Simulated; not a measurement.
**TiSi+ (doublet): correlated methods under varied settings**

What do other methods and options give for TiSi+ (doublet) at this geometry, and how long do they take?

Program: an electronic-structure code, Gaussian basis. Level of theory: the settings change from run to run. These are calculated values, not measurements.

12 further runs of the same task are left out: 6 for a known fault of the program, 1 that didn't finish, 5 set aside as unsound or not needed.

**1. What is computed**

The geometry is a PBE0/def2-TZVP stationary point (not a proven minimum).

2 atoms, charge 1, spin multiplicity 2.

Atoms are counted from 1 here; the program's logs count them from 0.

Bond lengths: Ti1–Si2 2.483 Å.

**2. MP2 on UHF/def2-SVP**

The input, in.yaml:

```yaml
crystal:
  periodic: [false, false, false]
  atoms:
    - {symbol: Ti, position_ang: [0.000000, 0.000000, 0.000000]}
    - {symbol: Si, position_ang: [0.000000, 0.000000, 2.483200]}
basis:
  gaussian: {orbitals: def2-SVP}
total_charge: 1
magnetization: {spin_polarized: true, initial_magnetization: 1}
correlation: {method: mp2, electrons: all}
output: {forces: true}
```

Started as:

```bash
> dft run in.yaml --threads 1 --pin off --events-out ev --progress --plain --max-ram 2393MiB
```

Standard output:

```text
Functional definition: HF
  name "HF"
  cite "Fock, Z. Phys. 61, 126 (1930) doi:10.1007/BF01340294"
  parent pbe
  exchange = exact_x
  correlation = 0
516 factors; integrals over basis functions are off by at most 7.0e-4 eV
mean field evaluation 1: about -30921.1077 eV, gradient 3.0e1 eV
mean field evaluation 2: about -30921.1359 eV, gradient 3.0e1 eV
mean field evaluation 4: about -30930.2816 eV, gradient 1.3e1 eV
mean field evaluation 8: about -30932.4373 eV, gradient 9.7e-1 eV
mean field evaluation 16: about -30933.7930 eV, gradient 1.9e0 eV
mean field evaluation 32: about -30933.9533 eV, gradient 6.2e-1 eV
mean field evaluation 64: about -30934.3315 eV, gradient 2.8e-1 eV
mean field evaluation 96: about -30923.6461 eV, gradient 7.4e1 eV
mean field evaluation 128: about -30934.6069 eV, gradient 3.7e-1 eV
mean field evaluation 160: about -30935.1102 eV, gradient 3.6e-2 eV
mean field evaluation 192: about -30934.7843 eV, gradient 5.1e-3 eV
mean field evaluation 224: about -30934.8372 eV, gradient 1.6e-1 eV
mean field evaluation 256: about -30935.1089 eV, gradient 5.3e-2 eV
mean field evaluation 288: about -30934.9536 eV, gradient 4.9e0 eV
mean field evaluation 320: about -30933.9399 eV, gradient 5.8e-1 eV
mean field evaluation 352: about -30935.2340 eV, gradient 5.5e-1 eV
mean field evaluation 384: about -30933.1626 eV, gradient 1.3e0 eV
mean field evaluation 416: about -30933.8342 eV, gradient 2.0e-1 eV
mean field evaluation 448: about -30932.2917 eV, gradient 2.5e-1 eV
mean field evaluation 480: about -30929.9826 eV, gradient 2.6e-1 eV
mean field evaluation 512: about -30934.5819 eV, gradient 1.8e-1 eV
mean field evaluation 544: about -30934.8560 eV, gradient 9.6e-2 eV
mean field evaluation 576: about -30932.8325 eV, gradient 2.4e0 eV
mean field evaluation 608: about -30933.6702 eV, gradient 2.1e0 eV
mean field evaluation 640: about -30934.8948 eV, gradient 4.5e-3 eV
mean field evaluation 672: about -30934.9985 eV, gradient 1.9e-1 eV
mean field evaluation 704: about -30935.2642 eV, gradient 1.1e-1 eV
mean field evaluation 736: about -30934.9782 eV, gradient 7.1e-1 eV
mean field evaluation 768: about -30934.3492 eV, gradient 1.1e0 eV
mean field evaluation 800: about -30935.2623 eV, gradient 1.7e-1 eV
mean field evaluation 832: about -30935.2645 eV, gradient 1.0e-1 eV
mean field evaluation 864: about -30932.4342 eV, gradient 1.2e1 eV
mean field evaluation 896: about -30933.3192 eV, gradient 7.5e-1 eV
mean field evaluation 928: about -30935.1298 eV, gradient 9.2e-2 eV
mean field evaluation 960: about -30935.0520 eV, gradient 1.3e0 eV
mean field evaluation 992: about -30932.5177 eV, gradient 6.9e-2 eV
mean field evaluation 1024: about -30934.5861 eV, gradient 1.8e-1 eV
mean field -30935.26454315 eV, -1136.8500032852 hartree, gradient 3.1e-6 eV, S^2 2.649473; 51 other end points of the search recorded, 0 dependent functions left out
reference -30935.26454315 eV, -1136.8500032852 hartree; 18, 17 occupied and 31, 32 virtual orbitals, 516 factors
second order -5.97794311 eV of doubles, -0.00000000 eV of singles
the calculation of the forces begins
Total energy: -30941.24248626 eV, -1137.0696886425 hartree
Atom 0 at     0.000000     0.000000     0.000000 Å, force    -0.000000     0.000000     0.288042 eV/Å
Atom 1 at     0.000000     0.000000     2.483200 Å, force     0.000000    -0.000000    -0.288042 eV/Å
Dipole moment:    -0.000000    -0.000000    -1.422245 e Å
```

Run time: 22 s. Hardware: 1 thread of Arm Neoverse V2, shared host.

From the report: ⟨S²⟩ of the determinant 2.649 (pure doublet: 0.75). The determinant is far from a pure spin state, so its energy mixes those of several spin states (harmless only where they are near-degenerate, as at dissociation).

**3. CCSD on UHF/STO-3G**

The input, in.yaml:

```yaml
crystal:
  periodic: [false, false, false]
  atoms:
    - {symbol: Ti, position_ang: [0.000000, 0.000000, 0.000000]}
    - {symbol: Si, position_ang: [0.000000, 0.000000, 2.483200]}
basis:
  gaussian: {orbitals: STO-3G}
total_charge: 1
magnetization: {spin_polarized: true, initial_magnetization: 1}
correlation: {method: ccsd, electrons: outside_noble_gas}
accuracy: high
```

Launched as before.

Standard output:

```text
Functional definition: HF
  name "HF"
  cite "Fock, Z. Phys. 61, 126 (1930) doi:10.1007/BF01340294"
  parent pbe
  exchange = exact_x
  correlation = 0
518 factors; integrals over basis functions are off by at most 4.0e-9 eV
mean field evaluation 1: about -30602.8100 eV, gradient 2.7e1 eV
mean field evaluation 2: about -30602.8348 eV, gradient 2.7e1 eV
mean field evaluation 4: about -30611.0700 eV, gradient 2.3e0 eV
mean field evaluation 8: about -30611.2232 eV, gradient 8.4e-1 eV
mean field evaluation 16: about -30613.1315 eV, gradient 3.8e-4 eV
mean field evaluation 32: about -30613.3856 eV, gradient 9.1e-2 eV
mean field evaluation 64: about -30590.2861 eV, gradient 2.3e1 eV
mean field evaluation 96: about -30613.2063 eV, gradient 3.2e-4 eV
mean field evaluation 128: about -30613.3692 eV, gradient 3.9e-3 eV
mean field evaluation 160: about -30613.0880 eV, gradient 8.6e-2 eV
mean field evaluation 192: about -30613.1246 eV, gradient 2.7e-1 eV
mean field evaluation 224: about -30613.2266 eV, gradient 7.6e-2 eV
mean field evaluation 256: about -30612.8744 eV, gradient 3.0e-1 eV
mean field evaluation 288: about -30613.2368 eV, gradient 2.8e-1 eV
mean field evaluation 320: about -30611.2131 eV, gradient 4.0e-4 eV
mean field evaluation 352: about -30613.1248 eV, gradient 6.5e-2 eV
mean field evaluation 384: about -30613.2903 eV, gradient 1.8e0 eV
mean field evaluation 416: about -30613.6140 eV, gradient 5.1e-5 eV
mean field evaluation 448: about -30613.3862 eV, gradient 7.3e-2 eV
mean field evaluation 480: about -30613.1315 eV, gradient 1.5e-8 eV
mean field evaluation 512: about -30613.1205 eV, gradient 2.7e-1 eV
mean field evaluation 544: about -30613.3540 eV, gradient 2.5e-1 eV
mean field evaluation 576: about -30613.5877 eV, gradient 8.2e-1 eV
mean field evaluation 608: about -30612.8680 eV, gradient 2.7e0 eV
mean field evaluation 640: about -30613.3865 eV, gradient 6.1e-4 eV
mean field evaluation 672: about -30613.2112 eV, gradient 7.7e-2 eV
mean field evaluation 704: about -30613.2063 eV, gradient 4.2e-3 eV
mean field evaluation 736: about -30613.3162 eV, gradient 4.7e-6 eV
mean field evaluation 768: about -30613.1902 eV, gradient 5.0e-1 eV
mean field evaluation 800: about -30613.1315 eV, gradient 3.2e-3 eV
mean field evaluation 832: about -30613.3537 eV, gradient 1.9e-1 eV
mean field evaluation 864: about -30613.0428 eV, gradient 4.1e-1 eV
mean field evaluation 896: about -30613.1658 eV, gradient 6.5e-1 eV
mean field evaluation 928: about -30613.1683 eV, gradient 1.2e-1 eV
mean field evaluation 960: about -30613.1617 eV, gradient 8.2e-1 eV
mean field evaluation 992: about -30613.2007 eV, gradient 3.5e-1 eV
mean field evaluation 1024: about -30613.3553 eV, gradient 2.2e-1 eV
mean field evaluation 1056: about -30613.1498 eV, gradient 9.2e-1 eV
mean field evaluation 1088: about -30613.5247 eV, gradient 7.7e-2 eV
mean field evaluation 1120: about -30612.8690 eV, gradient 1.2e-1 eV
mean field evaluation 1152: about -30613.5261 eV, gradient 1.1e-1 eV
mean field evaluation 1184: about -30612.6899 eV, gradient 2.0e-2 eV
mean field evaluation 1216: about -30612.9572 eV, gradient 8.2e-1 eV
mean field evaluation 1248: about -30612.6899 eV, gradient 1.7e-2 eV
mean field evaluation 1280: about -30613.2679 eV, gradient 2.2e-4 eV
mean field evaluation 1312: about -30613.0681 eV, gradient 8.4e-1 eV
mean field evaluation 1344: about -30612.5807 eV, gradient 1.1e0 eV
mean field evaluation 1376: about -30613.0594 eV, gradient 1.0e-1 eV
mean field evaluation 1408: about -30612.0947 eV, gradient 5.0e-1 eV
mean field evaluation 1440: about -30612.0171 eV, gradient 5.2e-2 eV
mean field evaluation 1472: about -30612.0250 eV, gradient 1.2e-1 eV
mean field evaluation 1504: about -30610.4069 eV, gradient 8.4e0 eV
mean field evaluation 1536: about -30611.7234 eV, gradient 1.3e-1 eV
mean field evaluation 1568: about -30611.7238 eV, gradient 1.3e-1 eV
mean field evaluation 1600: about -30609.9607 eV, gradient 8.6e0 eV
mean field evaluation 1632: about -30612.8505 eV, gradient 9.5e-1 eV
mean field evaluation 1664: about -30613.2292 eV, gradient 2.0e-2 eV
mean field evaluation 1696: about -30612.9239 eV, gradient 8.2e-1 eV
mean field evaluation 1728: about -30611.4483 eV, gradient 2.5e0 eV
mean field evaluation 1760: about -30611.7222 eV, gradient 1.3e-1 eV
mean field evaluation 1792: about -30611.7201 eV, gradient 1.1e0 eV
mean field evaluation 1824: about -30611.6878 eV, gradient 7.8e-1 eV
mean field evaluation 1856: about -30611.6718 eV, gradient 4.3e-1 eV
mean field evaluation 1888: about -30611.4604 eV, gradient 1.1e0 eV
mean field evaluation 1920: about -30611.9264 eV, gradient 1.4e0 eV
mean field evaluation 1952: about -30612.1444 eV, gradient 1.4e0 eV
mean field evaluation 1984: about -30612.3391 eV, gradient 9.4e-1 eV
mean field evaluation 2016: about -30613.0931 eV, gradient 1.3e0 eV
mean field evaluation 2048: about -30613.2077 eV, gradient 6.2e-4 eV
mean field evaluation 2080: about -30613.2063 eV, gradient 3.3e-3 eV
mean field evaluation 2112: about -30612.8978 eV, gradient 1.6e-1 eV
mean field evaluation 2144: about -30612.8713 eV, gradient 1.8e-4 eV
mean field evaluation 2176: about -30612.6898 eV, gradient 3.5e-2 eV
mean field evaluation 2208: about -30612.6454 eV, gradient 7.7e-1 eV
mean field evaluation 2240: about -30612.6900 eV, gradient 6.7e-4 eV
mean field evaluation 2272: about -30612.3553 eV, gradient 5.9e-4 eV
mean field evaluation 2304: about -30612.5494 eV, gradient 7.6e-4 eV
mean field evaluation 2336: about -30612.4476 eV, gradient 1.8e0 eV
mean field evaluation 2368: about -30611.9361 eV, gradient 3.6e-1 eV
mean field evaluation 2400: about -30611.9469 eV, gradient 4.1e-1 eV
mean field evaluation 2432: about -30611.9465 eV, gradient 4.1e-1 eV
mean field evaluation 2464: about -30611.8661 eV, gradient 5.1e-1 eV
mean field evaluation 2496: about -30612.1454 eV, gradient 1.6e0 eV
mean field evaluation 2528: about -30611.9339 eV, gradient 3.0e-1 eV
mean field evaluation 2560: about -30613.0904 eV, gradient 3.3e-8 eV
mean field evaluation 2592: about -30613.2679 eV, gradient 8.1e-8 eV
mean field evaluation 2624: about -30612.3660 eV, gradient 8.3e-4 eV
mean field -30613.61400954 eV, -1125.0295641976 hartree, gradient 9.2e-9 eV, S^2 2.010013; 53 other end points of the search recorded, 0 dependent functions left out
determinant -30613.61400954 eV, -1125.0295641976 hartree, with singles and doubles -30615.96945662 eV, -1125.1161252812 hartree
determinant -30613.52928922 eV, -1125.0264507834 hartree, with singles and doubles -30616.09621141 eV, -1125.1207834339 hartree
determinant -30613.38652737 eV, -1125.0212043823 hartree, with singles and doubles -30615.57466989 eV, -1125.1016171367 hartree
determinant -30613.36916902 eV, -1125.0205664745 hartree, with singles and doubles -30615.73649607 eV, -1125.1075641391 hartree
determinant -30613.31620678 eV, -1125.0186201482 hartree, with singles and doubles -30615.99867592 eV, -1125.1171990707 hartree
determinant -30613.26786663 eV, -1125.0168436806 hartree, with singles and doubles -30615.60738573 eV, -1125.1028194215 hartree
determinant -30613.26343683 eV, -1125.0166808884 hartree, with singles and doubles -30615.85465036 eV, -1125.1119062291 hartree
determinant -30613.22921536 eV, -1125.0154232726 hartree, with singles and doubles -30615.14055996 eV, -1125.0856638911 hartree
determinant -30613.22772124 eV, -1125.0153683645 hartree, with singles and doubles -30615.11861327 eV, -1125.0848573651 hartree
determinant -30613.22066335 eV, -1125.0151089919 hartree, with singles and doubles -30614.98549692 eV, -1125.0799654294 hartree
determinant -30613.20771096 eV, -1125.0146330003 hartree, with singles and doubles -30615.16175391 eV, -1125.0864427542 hartree
determinant -30613.20629403 eV, -1125.0145809290 hartree, with singles and doubles -30615.16477126 eV, -1125.0865536396 hartree
determinant -30613.17355341 eV, -1125.0133777337 hartree, with singles and doubles -30615.08229207 eV, -1125.0835225856 hartree
determinant -30613.13147862 eV, -1125.0118315136 hartree, with singles and doubles -30615.20199055 eV, -1125.0879214234 hartree
determinant -30613.09042963 eV, -1125.0103229909 hartree, with singles and doubles -30615.56571142 eV, -1125.1012879191 hartree
determinant -30613.00146528 eV, -1125.0070536113 hartree, with singles and doubles -30616.07909633 eV, -1125.1201544663 hartree
determinant -30612.87365270 eV, -1125.0023565857 hartree, with singles and doubles -30615.14767876 eV, -1125.0859255019 hartree
determinant -30612.87128031 eV, -1125.0022694019 hartree, with singles and doubles -30615.13946458 eV, -1125.0856236366 hartree
determinant -30612.68997607 eV, -1124.9956065941 hartree, with singles and doubles -30615.01433379 eV, -1125.0810251649 hartree
determinant -30612.68582826 eV, -1124.9954541648 hartree, with singles and doubles -30615.01180324 eV, -1125.0809321687 hartree
determinant -30612.54940878 eV, -1124.9904408414 hartree, with singles and doubles -30614.53271222 eV, -1125.0633258987 hartree
determinant -30612.36598568 eV, -1124.9837001669 hartree, with singles and doubles -30614.36727684 eV, -1125.0572462605 hartree
determinant -30612.35530515 eV, -1124.9833076647 hartree, with singles and doubles -30614.79323163 eV, -1125.0728998102 hartree
determinant -30612.05706062 eV, -1124.9723473803 hartree, with singles and doubles -30614.83819276 eV, -1125.0745521012 hartree
determinant -30612.00519178 eV, -1124.9704412357 hartree, with singles and doubles -30614.86398821 eV, -1125.0755000665 hartree
determinant -30611.99483635 eV, -1124.9700606804 hartree, with singles and doubles -30614.33967318 eV, -1125.0562318446 hartree
determinant -30611.56057632 eV, -1124.9541019188 hartree, with singles and doubles -30613.26827638 eV, -1125.0168587383 hartree
determinant -30611.21307061 eV, -1124.9413313196 hartree, with singles and doubles -30615.35775681 eV, -1125.0936457281 hartree
determinant -30613.61400954 eV, -1125.0295641976 hartree, with singles and doubles -30616.08120779 eV, -1125.1202320610 hartree
determinant -30613.52928922 eV, -1125.0264507834 hartree, with singles and doubles -30616.15996941 eV, -1125.1231264974 hartree
determinant -30613.38652737 eV, -1125.0212043823 hartree, with singles and doubles -30615.72511012 eV, -1125.1071457131 hartree
determinant -30613.36916902 eV, -1125.0205664745 hartree, with singles and doubles -30615.87216419 eV, -1125.1125498506 hartree
determinant -30613.31620678 eV, -1125.0186201482 hartree, with singles and doubles -30616.10742074 eV, -1125.1211953694 hartree
determinant -30613.26786663 eV, -1125.0168436806 hartree, with singles and doubles -30615.82110482 eV, -1125.1106734532 hartree
determinant -30613.26343683 eV, -1125.0166808884 hartree, with singles and doubles -30615.92716150 eV, -1125.1145709642 hartree
determinant -30613.09042963 eV, -1125.0103229909 hartree, with singles and doubles -30615.73446235 eV, -1125.1074894013 hartree
determinant -30613.00146528 eV, -1125.0070536113 hartree, with singles and doubles -30616.13522464 eV, -1125.1222171435 hartree
mean field evaluation 2656: about -30613.5293 eV, gradient 1.1e-7 eV
14 core orbitals not correlated: weight in the atoms' cores, before any rotation towards them, 0.999 or more for the frozen orbitals, at most 0.000 for the correlated occupied ones
reference -30613.52928922 eV, -1125.0264507834 hartree; 4, 3 occupied and 9, 10 virtual orbitals, 518 factors
second order -1.20584758 eV of doubles, -0.00000000 eV of singles
cycle   1  -2.63068214 eV  change   -1.9e-6 eV  update   6.5e-6
cycle   2  -2.63068159 eV  change    5.5e-7 eV  update   5.9e-6
cycle   3  -2.63068075 eV  change    8.4e-7 eV  update   4.0e-6
cycle   4  -2.63068238 eV  change   -1.6e-6 eV  update   3.0e-6
cycle   5  -2.63068508 eV  change   -2.7e-6 eV  update   2.1e-6
cycle   6  -2.63068684 eV  change   -1.8e-6 eV  update   1.5e-6
cycle   7  -2.63068681 eV  change    3.6e-8 eV  update   1.1e-6
cycle   8  -2.63068629 eV  change    5.2e-7 eV  update   8.7e-7
cycle   9  -2.63068609 eV  change    2.0e-7 eV  update   7.1e-7
cycle  10  -2.63068579 eV  change    3.0e-7 eV  update   6.2e-7
cycle  11  -2.63068565 eV  change    1.4e-7 eV  update   4.9e-7
cycle  12  -2.63068572 eV  change   -6.8e-8 eV  update   4.2e-7
cycle  13  -2.63068574 eV  change   -2.2e-8 eV  update   3.6e-7
cycle  14  -2.63068594 eV  change   -2.0e-7 eV  update   2.8e-7
cycle  15  -2.63068605 eV  change   -1.0e-7 eV  update   2.3e-7
cycle  16  -2.63068619 eV  change   -1.5e-7 eV  update   1.9e-7
cycle  17  -2.63068633 eV  change   -1.3e-7 eV  update   1.6e-7
cycle  18  -2.63068640 eV  change   -7.3e-8 eV  update   1.7e-7
cycle  19  -2.63068621 eV  change    1.9e-7 eV  update   3.0e-7
cycle  20  -2.63068621 eV  change   -4.7e-9 eV  update   2.2e-7
cycle  21  -2.63068627 eV  change   -6.2e-8 eV  update   1.7e-7
cycle  22  -2.63068635 eV  change   -7.5e-8 eV  update   1.4e-7
cycle  23  -2.63068643 eV  change   -8.1e-8 eV  update   1.1e-7
cycle  24  -2.63068650 eV  change   -7.0e-8 eV  update   7.9e-8
cycle  25  -2.63068655 eV  change   -5.4e-8 eV  update   5.8e-8
cycle  26  -2.63068657 eV  change   -1.9e-8 eV  update   4.9e-8
cycle  27  -2.63068655 eV  change    1.7e-8 eV  update   4.4e-8
cycle  28  -2.63068651 eV  change    4.1e-8 eV  update   3.6e-8
cycle  29  -2.63068649 eV  change    2.0e-8 eV  update   2.6e-8
cycle  30  -2.63068650 eV  change   -6.3e-9 eV  update   1.8e-8
cycle  31  -2.63068651 eV  change   -1.0e-8 eV  update   1.2e-8
cycle  32  -2.63068652 eV  change   -9.0e-9 eV  update   8.0e-9
cycle  33  -2.63068653 eV  change   -6.3e-9 eV  update   5.5e-9
cycle  34  -2.63068653 eV  change   -4.8e-9 eV  update   4.0e-9
cycle  35  -2.63068653 eV  change   -2.7e-9 eV  update   3.0e-9
cycle  36  -2.63068653 eV  change   -1.1e-9 eV  update   2.2e-9
cycle  37  -2.63068653 eV  change   4.6e-11 eV  update   1.5e-9
cycle  38  -2.63068653 eV  change   4.3e-10 eV  update   1.1e-9
cycle  39  -2.63068653 eV  change   3.5e-10 eV  update  7.5e-10
cycle  40  -2.63068653 eV  change   4.1e-10 eV  update  5.8e-10
cycle  41  -2.63068653 eV  change   3.2e-10 eV  update  4.3e-10
cycle  42  -2.63068653 eV  change   2.2e-10 eV  update  3.3e-10
cycle  43  -2.63068653 eV  change   6.3e-12 eV  update  2.5e-10
cycle  44  -2.63068653 eV  change  -1.6e-10 eV  update  1.8e-10
cycle  45  -2.63068653 eV  change  -1.5e-10 eV  update  1.1e-10
WARN: the results are in doubt because among natural orbitals full CI differs from the method by +0.155 eV
Total energy: -30616.15997575 eV, -1125.1231267304 hartree
In doubt: among natural orbitals full CI differs from the method by +0.155 eV
```

Wall time 27 s (1 thread of Arm Neoverse V2, shared host).

From the report: ⟨S²⟩ of the determinant 1.785 (pure doublet: 0.75); correlation -2.6307 eV; T1 0.142; largest double amplitude 0.17. The determinant is far from a pure spin state, so its energy mixes those of several spin states (harmless only where they are near-degenerate, as at dissociation). Mind the lines of doubt at the end of the log.

**4. CISD/6-31G**

The input, in.yaml:

```yaml
crystal:
  periodic: [false, false, false]
  atoms:
    - {symbol: Ti, position_ang: [0.000000, 0.000000, 0.000000]}
    - {symbol: Si, position_ang: [0.000000, 0.000000, 2.483200]}
basis:
  gaussian: {orbitals: 6-31G}
total_charge: 1
magnetization: {spin_polarized: false, initial_magnetization: 1}
correlation: {active_space: {ras: {orbitals: [17, 1, 24], electrons: 35, max_holes: 2, max_particles: 2}, fixed_orbitals: true}}
```

Same command.

Standard output:

```text
Functional definition: HF
  name "HF"
  cite "Fock, Z. Phys. 61, 126 (1930) doi:10.1007/BF01340294"
  parent pbe
  exchange = exact_x
  correlation = 0
544 factors; integrals over basis functions are off by at most 1.8e-4 eV
mean field evaluation 1: about -30919.7369 eV, gradient 4.7e1 eV
mean field evaluation 2: about -30919.7397 eV, gradient 4.7e1 eV
mean field evaluation 4: about -30926.7564 eV, gradient 4.4e1 eV
mean field evaluation 8: about -30935.1261 eV, gradient 8.5e-1 eV
mean field evaluation 16: about -30935.1506 eV, gradient 1.0e-6 eV
mean field evaluation 32: about -30935.3359 eV, gradient 5.4e-2 eV
mean field evaluation 64: about -30935.1547 eV, gradient 4.8e0 eV
mean field evaluation 96: about -30928.7859 eV, gradient 3.2e1 eV
mean field evaluation 128: about -30935.1841 eV, gradient 1.8e-4 eV
mean field evaluation 160: about -30935.1973 eV, gradient 2.7e-2 eV
mean field evaluation 192: about -30935.3359 eV, gradient 6.8e-2 eV
mean field evaluation 224: about -30935.4448 eV, gradient 4.2e-1 eV
mean field evaluation 256: about -30935.4247 eV, gradient 2.3e0 eV
mean field evaluation 288: about -30935.1832 eV, gradient 3.4e-1 eV
mean field evaluation 320: about -30934.2483 eV, gradient 1.6e0 eV
mean field evaluation 352: about -30934.8431 eV, gradient 3.5e-1 eV
mean field evaluation 384: about -30928.1068 eV, gradient 2.3e1 eV
mean field -30935.44778304 eV, -1136.8567372270 hartree, gradient 2.1e-6 eV, S^2 0.750000; 29 other end points of the search recorded, 0 dependent functions left out
reference -30935.44778304 eV, -1136.8567372270 hartree; 18, 17 occupied and 24, 25 virtual orbitals, 544 factors
state -30941.57186347 eV, -1137.0817930320 hartree
Total energy: -30941.57186347 eV, -1137.0817930320 hartree
```

It took 4.3 min on 1 thread of Arm Neoverse V2, shared host; peak memory 0.29 GiB.

From the report: 117,005 determinants.

**5. The runs in one table**

 † marks a result that the program doubts.

| level | correlated | functions | energy (eV) | time |
| --- | --- | --- | --- | --- |
| MP2 on UHF/def2-SVP | all | 49 | -30941.2425 | 22 s |
| CCSD on UHF/STO-3G † | outside noble gas | 27 | -30616.1600 | 27 s |
| CISD/6-31G | all | 42 | -30941.5719 | 4.3 min |

[end of part 1 of 2]
